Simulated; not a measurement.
# Al3GaN4: F on a N site, part 2 of 4

What does F on a N site do to the electrons of Al3GaN4 (P-43m host)? The defect is relaxed in a supercell and its densities are compared with the perfect crystal's.

DFT PBE, scalar-relativistic, plane waves, PAW.

### 3 Relaxing the defect cell

Atoms within 3.2 Å of the site are nudged at random by about 0.03 Å, and the nearest get small starting moments, so that symmetry and spin can break.

input.yaml reads:

```yaml
crystal:
  lattice:
    - [8.802877, 0.0, 0.0]
    - [0.0, 8.802877, 0.0]
    - [0.0, 0.0, 8.802877]
  atoms:
    - { symbol: Al, position: [0.251169491, 0.2508524291, 0.0025756504], spin: 0.5 }
    - { symbol: Al, position: [0.25, 0.25, 0.5] }
    - { symbol: Al, position: [0.25, 0.75, 0.0] }
    - { symbol: Al, position: [0.25, 0.75, 0.5] }
    - { symbol: Al, position: [0.75, 0.25, 0.0] }
    - { symbol: Al, position: [0.75, 0.25, 0.5] }
    - { symbol: Al, position: [0.75, 0.75, 0.0] }
    - { symbol: Al, position: [0.75, 0.75, 0.5] }
    - { symbol: Al, position: [0.25, 0.0, 0.25] }
    - { symbol: Al, position: [0.25, 0.0, 0.75] }
    - { symbol: Al, position: [0.2521211951, 0.4999256931, 0.255679063], spin: 0.5 }
    - { symbol: Al, position: [0.25, 0.5, 0.75] }
    - { symbol: Al, position: [0.75, 0.0, 0.25] }
    - { symbol: Al, position: [0.75, 0.0, 0.75] }
    - { symbol: Al, position: [0.75, 0.5, 0.25] }
    - { symbol: Al, position: [0.75, 0.5, 0.75] }
    - { symbol: Al, position: [0.0, 0.25, 0.25] }
    - { symbol: Al, position: [0.0, 0.25, 0.75] }
    - { symbol: Al, position: [0.0, 0.75, 0.25] }
    - { symbol: Al, position: [0.0, 0.75, 0.75] }
    - { symbol: Al, position: [0.5020244595, 0.2505386661, 0.251290918], spin: 0.5 }
    - { symbol: Al, position: [0.5, 0.25, 0.75] }
    - { symbol: Al, position: [0.5, 0.75, 0.25] }
    - { symbol: Al, position: [0.5, 0.75, 0.75] }
    - { symbol: Ga, position: [0.0, 0.0, 0.0] }
    - { symbol: Ga, position: [0.0, 0.0, 0.5] }
    - { symbol: Ga, position: [0.0, 0.5, 0.0] }
    - { symbol: Ga, position: [0.0, 0.5, 0.5] }
    - { symbol: Ga, position: [0.5, 0.0, 0.0] }
    - { symbol: Ga, position: [0.5, 0.0, 0.5] }
    - { symbol: Ga, position: [0.4961038124, 0.4959371377, -0.0021068383], spin: 0.5 }
    - { symbol: Ga, position: [0.5, 0.5, 0.5] }
    - { symbol: F, position: [0.3733561673, 0.372671579, 0.1338298545], spin: 0.5 }
    - { symbol: "N", position: [0.372082, 0.372082, 0.627918] }
    - { symbol: "N", position: [0.372082, 0.872082, 0.127918] }
    - { symbol: "N", position: [0.372082, 0.872082, 0.627918] }
    - { symbol: "N", position: [0.872082, 0.372082, 0.127918] }
    - { symbol: "N", position: [0.872082, 0.372082, 0.627918] }
    - { symbol: "N", position: [0.872082, 0.872082, 0.127918] }
    - { symbol: "N", position: [0.872082, 0.872082, 0.627918] }
    - { symbol: "N", position: [0.3739287774, 0.1267995667, 0.3708238988] }
    - { symbol: "N", position: [0.3761413232, 0.1280227624, 0.8709550456] }
    - { symbol: "N", position: [0.374483723, 0.6271816765, 0.3764923953] }
    - { symbol: "N", position: [0.3741575548, 0.6299118285, 0.8764407518] }
    - { symbol: "N", position: [0.872082, 0.127918, 0.372082] }
    - { symbol: "N", position: [0.872082, 0.127918, 0.872082] }
    - { symbol: "N", position: [0.872082, 0.627918, 0.372082] }
    - { symbol: "N", position: [0.872082, 0.627918, 0.872082] }
    - { symbol: "N", position: [0.131007902, 0.36938341, 0.3680056212] }
    - { symbol: "N", position: [0.129287288, 0.3660421019, 0.8764250171] }
    - { symbol: "N", position: [0.127918, 0.872082, 0.372082] }
    - { symbol: "N", position: [0.127918, 0.872082, 0.872082] }
    - { symbol: "N", position: [0.62295132, 0.3743329891, 0.3717599104] }
    - { symbol: "N", position: [0.6267777754, 0.3701065878, 0.8721853019] }
    - { symbol: "N", position: [0.627918, 0.872082, 0.372082] }
    - { symbol: "N", position: [0.627918, 0.872082, 0.872082] }
    - { symbol: "N", position: [0.1305625295, 0.1231222249, 0.1318149861] }
    - { symbol: "N", position: [0.127918, 0.127918, 0.627918] }
    - { symbol: "N", position: [0.1222006307, 0.6265520173, 0.1295876396] }
    - { symbol: "N", position: [0.127918, 0.627918, 0.627918] }
    - { symbol: "N", position: [0.6219408756, 0.1221495174, 0.1267596267] }
    - { symbol: "N", position: [0.627918, 0.127918, 0.627918] }
    - { symbol: "N", position: [0.6231167702, 0.6290802508, 0.1325752255] }
    - { symbol: "N", position: [0.627918, 0.627918, 0.627918] }
magnetization:
  spin_polarized: true
basis:
  ecutwfc: 420
  fft_grid_basis: typed
kpoints:
  mp_grid: { grid: [2, 2, 2] }
hamiltonian:
  xc: pbe
  pseudopotentials: { kind: paw }
scf:
  occupations: { method: gaussian, width: 0.05 }
output:
  forces: true
  stress: false
  eigenvalues: false
  bader: false
  write_density: false
  volumetric_format: npy
  populations: true
relax:
  adjacent_minimum: "off"
  max_steps: 30
  f_tol: 0.05
```

Launch:

```console
> dft run input.yaml --threads 8 --pin off --max-ram 16384MiB --backend cpu --events-out ev --progress --plain --runs-dir out
```

Log:

```text
settings of this run that can trade accuracy for cost: output.eigenvalues: false. Do not mix this run's numbers with those of runs without the same settings; the input reference describes each key
Warning: RAYON_NUM_THREADS=8 ignored (pool sized by the plan → 8); use --threads N
Engine: dft, x86_64-unknown-linux-gnu
Pseudopotentials: kind: paw
Pseudopotential: Al, paw, valence charge 3, recommended cutoff 420 eV (normal), Al.paw
Pseudopotential: Ga, paw, valence charge 13, recommended cutoff 420 eV (normal), Ga.paw
Pseudopotential: F, paw, valence charge 7, recommended cutoff 420 eV (normal), F.paw
Pseudopotential: N, paw, valence charge 5, recommended cutoff 420 eV (normal), N.paw
Functional definition: PBE
  parameter kappa = 0.804
  parameter beta = 0.06672455060314922
  exchange = pbe_x(kappa = kappa, mu = beta*pi^2/3)
  correlation = pbe_c(beta = beta)
Crystal: 64 atoms, lattice volume = 682.141 Å³
Basis set: ecut = 420 eV, 13301 PW (Γ), exchange–correlation on 120×120×120 points (8 copies of the dense FFT grid, shifted against one another)
Bands: 235, of which v1, the nominal top of the filled ones, is band 169 counted from 1 (168 counted from 0)
Symmetry: 1 space group operations
Space group: P1 (ITA 1), of the structure as read, at distance tolerance 8.8e-5 Å
Magnetic group: BNS 1.1 (UNI 1), of the structure as read, at distance tolerance 8.8e-5 Å
k-points: 8
Non-local potential: Al, projectors of the file, l = 0: 2, l = 1: 2, l = 2: 1
Non-local potential: Ga, projectors of the file, l = 0: 2, l = 1: 2, l = 2: 3, l = 3: 1
Non-local potential: F, projectors of the file, l = 0: 2, l = 1: 2, l = 2: 1
Non-local potential: N, projectors of the file, l = 0: 2, l = 1: 2, l = 2: 1
PAW form: soft (Blöchl's): semilocal exchange-correlation on the pseudo side does not see the compensation charge
PAW one-centre angular grid: Al, 110 points (default); XC on 64 Gauss nodes
PAW one-centre angular grid: Ga, 590 points (default); XC on 64 Gauss nodes
PAW one-centre angular grid: F, 110 points (default); XC on 64 Gauss nodes
PAW one-centre angular grid: N, 110 points (default); XC on 64 Gauss nodes
Initial density: superposition of atomic densities (chi_scale 0.1, normalization cell, long waves kept (reshape's long-wave potential 0.54 eV rms))
Starting moments: Σ|m| = 2.5 μB on 5 of 64 sites
Initial wavefunctions: pseudopotential atomic-orbital guess
Functional: x = pbe(κ = 0.804, μ = 0.2195149727645171), c = pbe(β = 0.06672455060314922)
SCF iter   1: F=—  HF=-55999.334377 eV  |F-HF|=—  |Δ(HF+E_count)|=         —  Δρ=8.21e-2 (↑8.21e-2 ↓7.75e-2)  dr2=2.21e2  dr2_m=8.14e-1  M=0.137 μB ∫|m|=0.360 μB  β_m=0.30  ethr=3.10e-3  ⟨swp⟩=5.7  Hψ=14849  notcnv=0  defer=466
preconditioner: auto → Kerker (q_TF=auto, 2.427 Å⁻¹)  [metal: Δε(μ)=0.025 eV  Ē_g=16.037 eV  σ=0.050 eV  W_gap=0.26  n_scr=170 (ndim 8)  ℏωp=26.1 eV  f_vac=0.000  D(μ)=6.06/eV (n_scr^D=26)]
spin=Collinear: Kerker preconditioning applied to the charge; magnetization (m = ρ↑ − ρ↓) channel mixes plain (no charge-response kernel on spin).
SCF iter   2: F=—  HF=-55962.658149 eV  |F-HF|=—  |Δ(HF+E_count)|=    3.67e1  Δρ=4.12e-2 (↑4.12e-2 ↓4.05e-2)  dr2=7.51e1  dr2_m=4.40e-1  M=0.126 μB ∫|m|=0.290 μB  β_m=0.30  ethr=3.10e-3  ⟨swp⟩=4.1  Hψ=8226  notcnv=0  defer=944
SCF iter   3: F=—  HF=-55947.231080 eV  |F-HF|=—  |Δ(HF+E_count)|=    1.54e1  Δρ=2.14e-2 (↑2.07e-2 ↓2.14e-2)  dr2=2.26e1  dr2_m=2.26e-1  M=0.158 μB ∫|m|=0.287 μB  β_m=0.30  ethr=3.10e-3  ⟨swp⟩=3.5  Hψ=7240  notcnv=0  defer=952
SCF iter   4: F=—  HF=-55943.747766 eV  |F-HF|=—  |Δ(HF+E_count)|=    3.48e0  Δρ=1.35e-2 (↑1.35e-2 ↓1.34e-2)  dr2=8.86e0  dr2_m=1.16e-1  M=0.118 μB ∫|m|=0.224 μB  β_m=0.30  ethr=3.10e-3  ⟨swp⟩=3.6  Hψ=4587  notcnv=0  defer=952
SCF iter   5: F=—  HF=-55942.059617 eV  |F-HF|=—  |Δ(HF+E_count)|=    1.69e0  Δρ=6.88e-3 (↑6.88e-3 ↓4.58e-3)  dr2=1.24e0  dr2_m=5.58e-2  M=0.265 μB ∫|m|=0.306 μB  β_m=0.30  ethr=2.62e-3  ⟨swp⟩=4.3  Hψ=7395  notcnv=0  defer=943
[... 157 lines left out ...]
    - { symbol: N, position: [0.37329094447451383, 0.1202827973424322, 0.3772741059464034] }
    - { symbol: N, position: [0.3748411297142405, 0.12369420322467616, 0.8651018269019731] }
    - { symbol: N, position: [0.3719246109919672, 0.63435475001204, 0.3770304764826948] }
    - { symbol: N, position: [0.36972650775971083, 0.6328429792867957, 0.8644157486578053] }
    - { symbol: N, position: [0.8735853032092161, 0.12699779818880835, 0.368233686336457] }
    - { symbol: N, position: [0.8726636443047358, 0.12708394666045297, 0.8723100560776288] }
    - { symbol: N, position: [0.8703860245555621, 0.6284672327004087, 0.3680369656192267] }
    - { symbol: N, position: [0.8721669157682503, 0.628362523798448, 0.8718603671736473] }
    - { symbol: N, position: [0.12056998421549468, 0.3730036687412112, 0.3772781250717037] }
    - { symbol: N, position: [0.12397766325770082, 0.37455410004774264, 0.8650971090644484] }
    - { symbol: N, position: [0.12729335540190395, 0.8732869390683113, 0.3682354365079433] }
    - { symbol: N, position: [0.1273799826718747, 0.8723704935273849, 0.8723104186914775] }
    - { symbol: N, position: [0.6346477947261034, 0.3716317176838504, 0.37702690952850715] }
    - { symbol: N, position: [0.633149280208515, 0.36942504115794883, 0.8644088359886634] }
    - { symbol: N, position: [0.6287607179010113, 0.8700964041599604, 0.36803751945696733] }
    - { symbol: N, position: [0.6286589468909791, 0.8718721819773343, 0.8718621353233067] }
    - { symbol: N, position: [0.1378171502566512, 0.13751998547301222, 0.12375950971188146] }
    - { symbol: N, position: [0.12686211466389113, 0.12656916871625712, 0.6271796025714628] }
    - { symbol: N, position: [0.12879515748693493, 0.6266913566771877, 0.12728633352990948] }
    - { symbol: N, position: [0.12533814335502141, 0.6306289531750469, 0.6253097264923831] }
    - { symbol: N, position: [0.6269862980435982, 0.12850512354795296, 0.1272846546946912] }
    - { symbol: N, position: [0.6309231787933046, 0.12504632938860427, 0.6253092080773631] }
    - { symbol: N, position: [0.6195561112858774, 0.6192662279186476, 0.12278197895386829] }
    - { symbol: N, position: [0.6297713570673109, 0.629478029914138, 0.6269105552342614] }
--- Löwdin populations: 64 sites ---
  site symbol       q [e]    m [muB]
     0     Al      2.1338     0.0000
     1     Al      1.8982     0.0000
     2     Al      1.9015     0.0000
     3     Al      1.9083    -0.0000
     4     Al      1.9015     0.0000
     5     Al      1.9083    -0.0000
     6     Al      1.9158    -0.0000
     7     Al      1.9080    -0.0000
     8     Al      1.9120     0.0000
     9     Al      1.9045    -0.0000
    10     Al      1.8391    -0.0000
    11     Al      1.9066    -0.0000
    12     Al      1.9145    -0.0000
    13     Al      1.9068    -0.0000
    14     Al      1.9130     0.0000
    15     Al      1.9014    -0.0000
    16     Al      1.9120     0.0000
    17     Al      1.9045    -0.0000
    18     Al      1.9145    -0.0000
    19     Al      1.9068    -0.0000
    20     Al      1.8392    -0.0000
    21     Al      1.9066    -0.0000
    22     Al      1.9130     0.0000
    23     Al      1.9014    -0.0000
    24     Ga     12.2918    -0.0000
    25     Ga     12.2931    -0.0000
    26     Ga     12.2799     0.0000
    27     Ga     12.2911    -0.0000
    28     Ga     12.2799    -0.0000
    29     Ga     12.2910    -0.0000
    30     Ga     12.6538    -0.0000
    31     Ga     12.2720    -0.0000
    32      F      7.4355    -0.0000
    33      N      5.9398     0.0000
    34      N      5.9479    -0.0000
    35      N      5.9531    -0.0000
    36      N      5.9479    -0.0000
    37      N      5.9531    -0.0000
    38      N      5.9406     0.0000
    39      N      5.9437     0.0000
    40      N      5.9564    -0.0000
    41      N      5.9460     0.0000
    42      N      5.9579     0.0000
    43      N      5.9537    -0.0000
    44      N      5.9407     0.0000
    45      N      5.9433     0.0000
    46      N      5.9426     0.0000
    47      N      5.9457     0.0000
    48      N      5.9564    -0.0000
    49      N      5.9460     0.0000
    50      N      5.9407     0.0000
    51      N      5.9433     0.0000
    52      N      5.9578     0.0000
    53      N      5.9537    -0.0000
    54      N      5.9426     0.0000
    55      N      5.9457     0.0000
    56      N      5.9158     0.0000
    57      N      5.9432     0.0000
    58      N      5.9392     0.0000
    59      N      5.9424     0.0000
    60      N      5.9392     0.0000
    61      N      5.9424     0.0000
    62      N      5.9260    -0.0000
    63      N      5.9444    -0.0000
  spilling = 0.005175 (of n_electrons = 338.000000)
settings of this run that can trade accuracy for cost: output.eigenvalues: false. Do not mix this run's numbers with those of runs without the same settings; the input reference describes each key
```

It took 1.9 min on 8 threads of AMD EPYC 9R45 (Zen 5), shared host; peak memory 6.4 GiB.

```
step  energy from step 1 (eV)  largest force component (eV/Å)
   1                    0.000                           2.356
   2                   -1.162                           1.620
   3                   -1.916                           1.158
   4                   -2.229                           0.908
   5                   -2.380                           0.765
   6                   -2.407                           0.568
   7                   -2.469                           0.552
   8                   -2.516                           0.201
   9                   -2.559                           0.240
  10                   -2.655                           0.224
  11                   -2.677                           0.311
  12                   -2.710                           0.181
  13                   -2.725                           0.136
  14                   -2.728                           0.058
  15                   -2.729                           0.032
```

(Part 2 of 4 ends here.)
